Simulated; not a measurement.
# Molecular dynamics of Be2BH3O5

Input:

```yaml
accuracy: low
crystal:
  lattice:
    - [3.911582, -2.236037, 0.0]
    - [3.911582, 2.236037, 0.0]
    - [-0.386245, 0.0, 10.908077]
  atoms:
    - { symbol: Be, position: [0.669027, 0.671189, 0.805166] }
    - { symbol: Be, position: [0.671189, 0.669027, 0.305166] }
    - { symbol: Be, position: [0.33055, 0.329833, 0.701264] }
    - { symbol: Be, position: [0.329833, 0.33055, 0.201264] }
    - { symbol: B, position: [0.999821, 0.000283, 0.751038] }
    - { symbol: B, position: [0.000283, 0.999821, 0.251038] }
    - { symbol: H, position: [0.566592, 0.567797, 0.989833] }
    - { symbol: H, position: [0.567797, 0.566592, 0.489833] }
    - { symbol: H, position: [0.458709, 0.074206, 0.50785] }
    - { symbol: H, position: [0.075405, 0.45661, 0.507743] }
    - { symbol: H, position: [0.45661, 0.075405, 0.007743] }
    - { symbol: H, position: [0.074206, 0.458709, 0.00785] }
    - { symbol: O, position: [0.678622, 0.687012, 0.955367] }
    - { symbol: O, position: [0.687012, 0.678622, 0.455367] }
    - { symbol: O, position: [0.000185, 0.308225, 0.75116] }
    - { symbol: O, position: [0.310976, 0.688069, 0.750674] }
    - { symbol: O, position: [0.691386, 4.1e-05, 0.750752] }
    - { symbol: O, position: [4.1e-05, 0.691386, 0.250752] }
    - { symbol: O, position: [0.308225, 0.000185, 0.25116] }
    - { symbol: O, position: [0.688069, 0.310976, 0.250674] }
    - { symbol: O, position: [0.323318, 0.320633, 0.546662] }
    - { symbol: O, position: [0.320633, 0.323318, 0.046662] }
basis:
  ecutwfc: 420.0
kpoints:
  mp_grid: { grid: [2, 2, 1] }
hamiltonian:
  xc: pbe
  dispersion: d3bj
scf:
  occupations: { method: fermi_dirac, width: 0.05 }
  lower_state_search: "off"
md:
  timestep: 0.5
  n_steps: 180
  ensemble: nvt_langevin
  temperature: 1500.0
  initial_velocities: maxwell_boltzmann
  seed: 61498
  friction: 0.02
```

Launched with:

```bash
$ dft run input.yaml --threads 1 --pin off --max-ram 3072MiB --backend cpu --events-out ev --progress --plain --runs-dir out
```

It starts from an unrelaxed structure (largest force component 0.47 eV/Å).

Output, in part (step lines):

```
md step     0: t =     0.00 fs  T =  1431.8 K  F+E_penalty+E_count = -6473.80757783 eV  E_kin = 4.071690 eV  (8 SCF iters)
[... lines left out ...]
```

The steps, from the saved trajectory:

| time (fs) | T (K) | potential energy less start (eV) |
| --- | --- | --- |
| 0.0 | 1432 | 0.000 |
| 3.0 | 1148 | 0.831 |
| 6.0 | 842 | 1.588 |
| 9.0 | 594 | 2.327 |
| 12.0 | 567 | 2.472 |
| 15.0 | 859 | 2.010 |
| 18.0 | 925 | 1.709 |
| 21.0 | 1105 | 1.416 |
| 24.0 | 1107 | 1.893 |
| 27.0 | 688 | 2.769 |
| 30.0 | 937 | 2.634 |
| 33.0 | 812 | 3.024 |
| 36.0 | 1096 | 2.478 |
| 39.0 | 1151 | 2.543 |
| 42.0 | 1280 | 2.350 |
| 45.0 | 1239 | 3.116 |
| 48.0 | 1393 | 3.181 |
| 51.0 | 1656 | 2.947 |
| 54.0 | 1671 | 3.086 |
| 57.0 | 1449 | 4.171 |
| 60.0 | 1310 | 4.972 |
| 63.0 | 1295 | 4.721 |
| 66.0 | 1486 | 4.317 |
| 69.0 | 1514 | 4.276 |
| 72.0 | 1532 | 4.112 |
| 75.0 | 1487 | 4.261 |
| 78.0 | 1371 | 4.273 |
| 81.0 | 1305 | 4.104 |
| 84.0 | 1358 | 4.389 |
| 87.0 | 1434 | 4.229 |
| 90.0 | 1368 | 4.302 |

The run went to its last step. A run of 0.09 ps of so small a system gives no equilibrium averages. Limits of this set-up: coarse k mesh, low accuracy level.

Mean squared displacements from the first frame to the last, about the centre of mass: Be 0.04 Å², B 0.03 Å², H 0.24 Å², O 0.10 Å².

Last frame:

```xyz
22
Lattice="3.9116 -2.2360 0.0000 3.9116 2.2360 0.0000 -0.3862 0.0000 10.9081" Properties=species:S:1:pos:R:3
Be 4.805 -0.548 8.784
Be 4.727 -0.433 3.552
Be 2.128 -0.437 7.898
Be 2.144 -0.304 2.243
B 3.388 -2.751 8.502
B 3.628 1.752 2.822
H 3.991 -0.171 11.018
H 3.861 -0.849 5.750
H 1.226 -0.791 5.960
H 1.378 0.750 5.769
H 1.609 -0.926 0.014
H 2.312 0.578 0.019
O 4.786 -0.004 10.505
O 4.663 -0.416 5.411
O 0.728 0.180 8.858
O 3.393 0.461 8.146
O 2.294 -1.930 8.062
O 2.500 1.026 3.020
O 0.961 -1.091 3.127
O 3.735 -1.286 2.676
O 2.024 -0.192 6.194
O 2.300 -0.204 0.558
```

The run took 7.7 min on 1 thread of Intel(R) Xeon(R) Platinum 8259CL CPU @ 2.50GHz (Skylake/Cascade Lake), with other jobs on the host, peak memory 0.63 GiB.
